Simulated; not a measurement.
# MnHg: magnetic order and moments

The task, for MnHg: see how the held total moment moves the results.

Method: DFT PBEsol, scalar-relativistic, plane waves, PAW.

## Step 1: The starting structure

It takes space group Pm-3m (No. 221, cubic). Conventional cell: a = 3.315 Å, b = 3.315 Å, c = 3.315 Å, α = 90.00°, β = 90.00°, γ = 90.00°. Mn (site symmetry m-3m) is surrounded by 8 Hg at 2.87 Å. Hg (site symmetry m-3m) is surrounded by 8 Mn at 2.87 Å.

Coordinates:

```cif
data_structure
_symmetry_space_group_name_H-M 'Pm-3m'
_symmetry_Int_Tables_number 221
_cell_length_a 3.3150
_cell_length_b 3.3150
_cell_length_c 3.3150
_cell_angle_alpha 90.000
_cell_angle_beta 90.000
_cell_angle_gamma 90.000
_cell_volume 36.43
loop_
_atom_site_label
_atom_site_type_symbol
_atom_site_symmetry_multiplicity
_atom_site_Wyckoff_symbol
_atom_site_fract_x
_atom_site_fract_y
_atom_site_fract_z
_atom_site_occupancy
Mn1 Mn 1 b 0.50000 0.50000 0.50000 1
Hg1 Hg 1 a 0.00000 0.00000 0.00000 1
```

Source of the structure: the Crystallography Open Database. It is taken as it stands there.

## Step 2: The base input

input.yaml reads:

```yaml
crystal:
  lattice:
    - [3.315, 0.0, 0.0]
    - [0.0, 3.315, 0.0]
    - [0.0, 0.0, 3.315]
  atoms:
    - { symbol: Mn, position: [0.5, 0.5, 0.5], spin: 4.23 }
    - { symbol: Hg, position: [0.0, 0.0, 0.0] }
basis:
  ecutwfc: 420
kpoints:
  mp_grid: { grid: [12, 12, 12] }
hamiltonian:
  xc: pbesol
scf:
  occupations: { method: gaussian, width: 0.1 }
output:
  forces: true
  stress: true
  eigenvalues: true
  populations: true
  write_density: true
  write_potential: true
  elf: true
  volumetric_format: npy
magnetization:
  spin_polarized: true
```

Its results, from an earlier run: -8768.0138 eV/atom at zero smearing, pressure -4.84 GPa, largest force 0.000 eV/Å, no gap on the mesh, site moments Mn +3.88 μB, in 9 SCF cycles and 5.5 s.

## Step 3: Held total moment set to 0 μB

input.yaml reads:

```yaml
crystal:
  lattice:
    - [3.315, 0.0, 0.0]
    - [0.0, 3.315, 0.0]
    - [0.0, 0.0, 3.315]
  atoms:
    - { symbol: Mn, position: [0.5, 0.5, 0.5] }
    - { symbol: Hg, position: [0.0, 0.0, 0.0] }
basis:
  ecutwfc: 420
kpoints:
  mp_grid: { grid: [12, 12, 12] }
hamiltonian:
  xc: pbesol
scf:
  occupations: { method: gaussian, width: 0.1 }
  lower_state_search: "off"
output:
  forces: true
  stress: true
  eigenvalues: true
magnetization:
  spin_polarized: true
  initial_magnetization: 0.0
  spin_locking: { lock_magnetization: hard }
```

Started as:

```bash
$ dft run input.yaml --threads 1 --pin off --max-ram 2560MiB --backend cpu --events-out ev --progress --plain --runs-dir out
```

Log (excerpt; [...] marks lines left out):

```text
Warning: output.stress: scf.convergence.dr2_threshold = 1e-7 eV (the SCF's general default) is looser than the 2e-10 eV advised for a printed stress (1e-10 eV for each atom of the cell: 2). What an SCF threshold leaves in a stress goes as its square root, and in the free energy as the [...]
Warning: RAYON_NUM_THREADS=1 ignored (pool sized by the plan → 1); use --threads N
[...]
Pseudopotentials: kind: paw
Pseudopotential: Mn, paw, valence charge 15, recommended cutoff 420 eV (normal), Mn.paw
Pseudopotential: Hg, paw, valence charge 20, recommended cutoff 420 eV (normal), Hg.paw
Functional definition: PBEsol
[...]
Crystal: 2 atoms, lattice volume = 36.429 Å³
Basis set: ecut = 420 eV, 739 PW (Γ), exchange–correlation on 48×48×48 points (8 copies of the dense FFT grid, shifted against one another)
Bands: 22, of which v1, the nominal top of the filled ones, is band 18 counted from 1 (17 counted from 0)
Symmetry: 48 space group operations
Space group: Pm-3m (ITA 221), of the structure as read, at distance tolerance 3.3e-5 Å
k-points: 84 of 1728
[...]
SCF iter   1: F=—  HF=-17540.075080 eV  |F-HF|=—  |Δ(HF+E_count)|=         —  Δρ=1.76e-1 (↑1.76e-1 ↓1.76e-1)  dr2=6.05e1  dr2_m=0.00e0  M=0.000 μB ∫|m|=0.000 μB  β_m=0.30  ethr=3.10e-3  ⟨swp⟩=4.0  Hψ=6642  notcnv=0
[...]
spin=Collinear: Kerker preconditioning applied to the charge; magnetization (m = ρ↑ − ρ↓) channel mixes plain (no charge-response kernel on spin).
[...]
SCF iter  11: F=-17534.621802 eV  HF=-17534.621802 eV  |F-HF|=2.37e-9  |Δ(HF+E_count)|=   6.89e-9  Δρ=1.40e-6 (↑1.40e-6 ↓1.40e-6)  dr2=2.72e-9  dr2_m=0.00e0  M=0.000 μB ∫|m|=0.000 μB  ethr=8.97e-11  ⟨swp⟩=2.0  Hψ=5975  notcnv=0
[...]
SCF converged after 11 iterations
Stability checked in part: among states of this total moment the steps that led to this state did not find it unstable. No probe was made; neither looks for a lower state of another moment (fixed_total_moment; see scf.lower_state_search)
Magnetization: 0.0000 μB (17.5000 up, 17.5000 down)
Absolute magnetization: 0.0000 μB (∫|ρ↑−ρ↓|)
Spin contamination: 0.0000 ħ² per cell (⟨S²⟩ above its minimum at these occupations)
Per-site moments (μB) at R_I (Å): [(0.0, 1.1842356130874832), (0.0, 1.1842356130874832)]
Free energy (F): -17534.621802 eV
[...]
E sigma→0 (E₀):  -17534.609306 eV
Entropy (-TS):   -0.024992 eV (-12.496 meV/atom)
Fermi energy:    15.307578 (↑ 15.307578, ↓ 15.307578) eV
[...]
--- Forces (eV/Å), atoms counted from 1 ---
  atom   1  Mn     0.00000000    -0.00000000    -0.00000000
  atom   2  Hg    -0.00000000     0.00000000    -0.00000000
[...]
--- Stress (GPa, compression-positive) ---
      -20.790339      -0.000000      -0.000000
       -0.000000     -20.790339       0.000000
       -0.000000       0.000000     -20.790339
  P = ⅓ Tr σ = -20.7903 GPa (-207.903 kbar)
--- Band table (eV; the first three rows and the last of 168) ---
  k-point 0 ↑: bands = ["-99.7205", "-63.2920", "-48.0731", "-48.0731", "-48.0731", "-32.1755", "-32.1755", "-32.1755", "6.4479", "7.6548", "7.6548", "8.8030", "8.8030", "8.8030", "14.6077", "14.6077", "15.5703", "15.5703", "15.5703", "21.0000", "21.0000", "21.0000"]
[...]
```

Run time: 2.4 s. Hardware: 1 thread of Intel Xeon 6975P-C (Granite Rapids), shared host; peak memory 0.41 GiB.

This run gives -8767.3047 eV/atom at zero smearing, pressure -20.79 GPa and no gap on the mesh. The log warns that no starting moments were given.

## Step 4: Held total moment: 0.62 μB

input.yaml: that of step 3 with these lines changed.

```diff
@@ -23,3 +23,3 @@
   spin_polarized: true
-  initial_magnetization: 0.0
+  initial_magnetization: 0.62
   spin_locking: { lock_magnetization: hard }
```

Started as:

```bash
$ dft run input.yaml --threads 1 --pin off --max-ram 2560MiB --backend cpu --events-out ev --progress --plain --runs-dir out
```

Log (excerpt; [...] marks lines left out):

```text
Warning: output.stress: scf.convergence.dr2_threshold = 1e-7 eV (the SCF's general default) is looser than the 2e-10 eV advised for a printed stress (1e-10 eV for each atom of the cell: 2). What an SCF threshold leaves in a stress goes as its square root, and in the free energy as the [...]
Warning: RAYON_NUM_THREADS=1 ignored (pool sized by the plan → 1); use --threads N
[...]
Pseudopotentials: kind: paw
Pseudopotential: Mn, paw, valence charge 15, recommended cutoff 420 eV (normal), Mn.paw
Pseudopotential: Hg, paw, valence charge 20, recommended cutoff 420 eV (normal), Hg.paw
Functional definition: PBEsol
[...]
Crystal: 2 atoms, lattice volume = 36.429 Å³
Basis set: ecut = 420 eV, 739 PW (Γ), exchange–correlation on 48×48×48 points (8 copies of the dense FFT grid, shifted against one another)
Bands: 22, of which v1, the nominal top of the filled ones, is band 18 counted from 1 (17 counted from 0)
Symmetry: 48 space group operations
Space group: Pm-3m (ITA 221), of the structure as read, at distance tolerance 3.3e-5 Å
[...]
SCF converged after 11 iterations
Stability checked in part: among states of this total moment the steps that led to this state did not find it unstable. No probe was made; neither looks for a lower state of another moment (fixed_total_moment; see scf.lower_state_search)
Magnetization: 0.6200 μB (17.8100 up, 17.1900 down)
Absolute magnetization: 0.8112 μB (∫|ρ↑−ρ↓|, with the PAW one-centre terms)
Spin contamination: 0.0432 ħ² per cell (⟨S²⟩ above its minimum at these occupations)
Per-site moments (μB) at R_I (Å): [(0.7066303579661902, 1.1842356130874832), (-0.031966920523844644, 1.1842356130874832)]
Free energy (F): -17534.689557 eV
[...]
E sigma→0 (E₀):  -17534.673275 eV
Entropy (-TS):   -0.032564 eV (-16.282 meV/atom)
Fermi energy:    15.293155 (↑ 15.070979, ↓ 15.515332) eV
[...]
--- Forces (eV/Å), atoms counted from 1 ---
  atom   1  Mn     0.00000000    -0.00000000     0.00000000
  atom   2  Hg    -0.00000000     0.00000000     0.00000000
[...]
--- Stress (GPa, compression-positive) ---
      -20.085181       0.000000       0.000000
        0.000000     -20.085181       0.000000
        0.000000       0.000000     -20.085181
  P = ⅓ Tr σ = -20.0852 GPa (-200.852 kbar)
--- Band table (eV; the first three rows and the last of 168) ---
[... band rows left out ...]
[...]
```

Run time: 4.2 s. Hardware: 1 thread of Intel Xeon 6975P-C (Granite Rapids), shared host; peak memory 0.41 GiB.

Result: -8767.3366 eV/atom at zero smearing, pressure -20.09 GPa and no gap on the mesh. Site moments in spheres: Mn +0.71 μB; cell moment 0.62 μB.

## Step 5: Held total moment: 1.25 μB

input.yaml: that of step 4 with these lines changed.

```diff
@@ -23,3 +23,3 @@
   spin_polarized: true
-  initial_magnetization: 0.62
+  initial_magnetization: 1.25
   spin_locking: { lock_magnetization: hard }
```

Started as:

```bash
$ dft run input.yaml --threads 1 --pin off --max-ram 2560MiB --backend cpu --events-out ev --progress --plain --runs-dir out
```

Log (excerpt; [...] marks lines left out):

```text
[...]
SCF converged after 11 iterations
Stability checked in part: among states of this total moment the steps that led to this state did not find it unstable. No probe was made; neither looks for a lower state of another moment (fixed_total_moment; see scf.lower_state_search)
Magnetization: 1.2500 μB (18.1250 up, 16.8750 down)
Absolute magnetization: 1.6015 μB (∫|ρ↑−ρ↓|, with the PAW one-centre terms)
Spin contamination: 0.1001 ħ² per cell (⟨S²⟩ above its minimum at these occupations)
Per-site moments (μB) at R_I (Å): [(1.406514416530293, 1.1842356130874832), (-0.05904129020663743, 1.1842356130874832)]
Free energy (F): -17534.901830 eV
[...]
E sigma→0 (E₀):  -17534.890739 eV
Entropy (-TS):   -0.022183 eV (-11.092 meV/atom)
Fermi energy:    15.308908 (↑ 14.874791, ↓ 15.743026) eV
[...]
--- Forces (eV/Å), atoms counted from 1 ---
  atom   1  Mn     0.00000000    -0.00000000     0.00000000
  atom   2  Hg    -0.00000000     0.00000000     0.00000000
[...]
--- Stress (GPa, compression-positive) ---
      -18.304785       0.000000       0.000000
        0.000000     -18.304785       0.000000
        0.000000       0.000000     -18.304785
  P = ⅓ Tr σ = -18.3048 GPa (-183.048 kbar)
--- Band table (eV; the first three rows and the last of 168) ---
  k-point 0 ↑: bands = ["-99.6618", "-63.9320", "-48.0187", "-48.0187", "-48.0187", "-32.8069", "-32.8069", "-32.8069", "6.4705", "7.7105", "7.7105", "8.8408", "8.8408", "8.8408", "14.3116", "14.3116", "14.8641", "14.8641", "14.8641", "20.9770", "20.9770", "20.9770", "24.9430"]
[...]
```

Wall time 4.3 s (1 thread of Intel Xeon 6975P-C (Granite Rapids), shared host); peak memory 0.42 GiB.

Result: -8767.4454 eV/atom at zero smearing, pressure -18.30 GPa and no gap on the mesh. Site moments in spheres: Mn +1.41, Hg -0.06 μB; cell moment 1.25 μB.

## Step 6: Held total moment: 1.88 μB

input.yaml: that of step 5 with these lines changed.

```diff
@@ -23,3 +23,3 @@
   spin_polarized: true
-  initial_magnetization: 1.25
+  initial_magnetization: 1.88
   spin_locking: { lock_magnetization: hard }
```

Started as:

```bash
$ dft run input.yaml --threads 1 --pin off --max-ram 2560MiB --backend cpu --events-out ev --progress --plain --runs-dir out
```

Log (excerpt; [...] marks lines left out):

```text
Warning: output.stress: scf.convergence.dr2_threshold = 1e-7 eV (the SCF's general default) is looser than the 2e-10 eV advised for a printed stress (1e-10 eV for each atom of the cell: 2). What an SCF threshold leaves in a stress goes as its square root, and in the free energy as the [...]
Warning: RAYON_NUM_THREADS=1 ignored (pool sized by the plan → 1); use --threads N
[...]
Pseudopotentials: kind: paw
Pseudopotential: Mn, paw, valence charge 15, recommended cutoff 420 eV (normal), Mn.paw
Pseudopotential: Hg, paw, valence charge 20, recommended cutoff 420 eV (normal), Hg.paw
Functional definition: PBEsol
[...]
Crystal: 2 atoms, lattice volume = 36.429 Å³
Basis set: ecut = 420 eV, 739 PW (Γ), exchange–correlation on 48×48×48 points (8 copies of the dense FFT grid, shifted against one another)
Bands: 23, of which v1, the nominal top of the filled ones, is band 18 counted from 1 (17 counted from 0)
Symmetry: 48 space group operations
Space group: Pm-3m (ITA 221), of the structure as read, at distance tolerance 3.3e-5 Å
[...]
SCF converged after 10 iterations
Stability checked in part: among states of this total moment the steps that led to this state did not find it unstable. No probe was made; neither looks for a lower state of another moment (fixed_total_moment; see scf.lower_state_search)
Magnetization: 1.8800 μB (18.4400 up, 16.5600 down)
Absolute magnetization: 2.3228 μB (∫|ρ↑−ρ↓|, with the PAW one-centre terms)
Spin contamination: 0.1082 ħ² per cell (⟨S²⟩ above its minimum at these occupations)
Per-site moments (μB) at R_I (Å): [(2.075337934162147, 1.1842356130874832), (-0.0776347176399074, 1.1842356130874832)]
Free energy (F): -17535.208986 eV
[...]
E sigma→0 (E₀):  -17535.201158 eV
Entropy (-TS):   -0.015656 eV (-7.828 meV/atom)
Fermi energy:    15.355380 (↑ 14.827256, ↓ 15.883504) eV
[...]
--- Forces (eV/Å), atoms counted from 1 ---
  atom   1  Mn    -0.00000000    -0.00000000     0.00000000
  atom   2  Hg    -0.00000000    -0.00000000    -0.00000000
[...]
--- Stress (GPa, compression-positive) ---
      -16.383642      -0.000000       0.000000
        0.000000     -16.383642       0.000000
        0.000000       0.000000     -16.383642
  P = ⅓ Tr σ = -16.3836 GPa (-163.836 kbar)
--- Band table (eV; the first three rows and the last of 168) ---
[... band rows left out ...]
[...]
```

Wall time 3.9 s (1 thread of Intel Xeon 6975P-C (Granite Rapids), shared host); peak memory 0.42 GiB.

This run gives -8767.6006 eV/atom at zero smearing, pressure -16.38 GPa and no gap on the mesh. Site moments in spheres: Mn +2.08, Hg -0.08 μB; cell moment 1.88 μB.

[end of part 1 of 2]
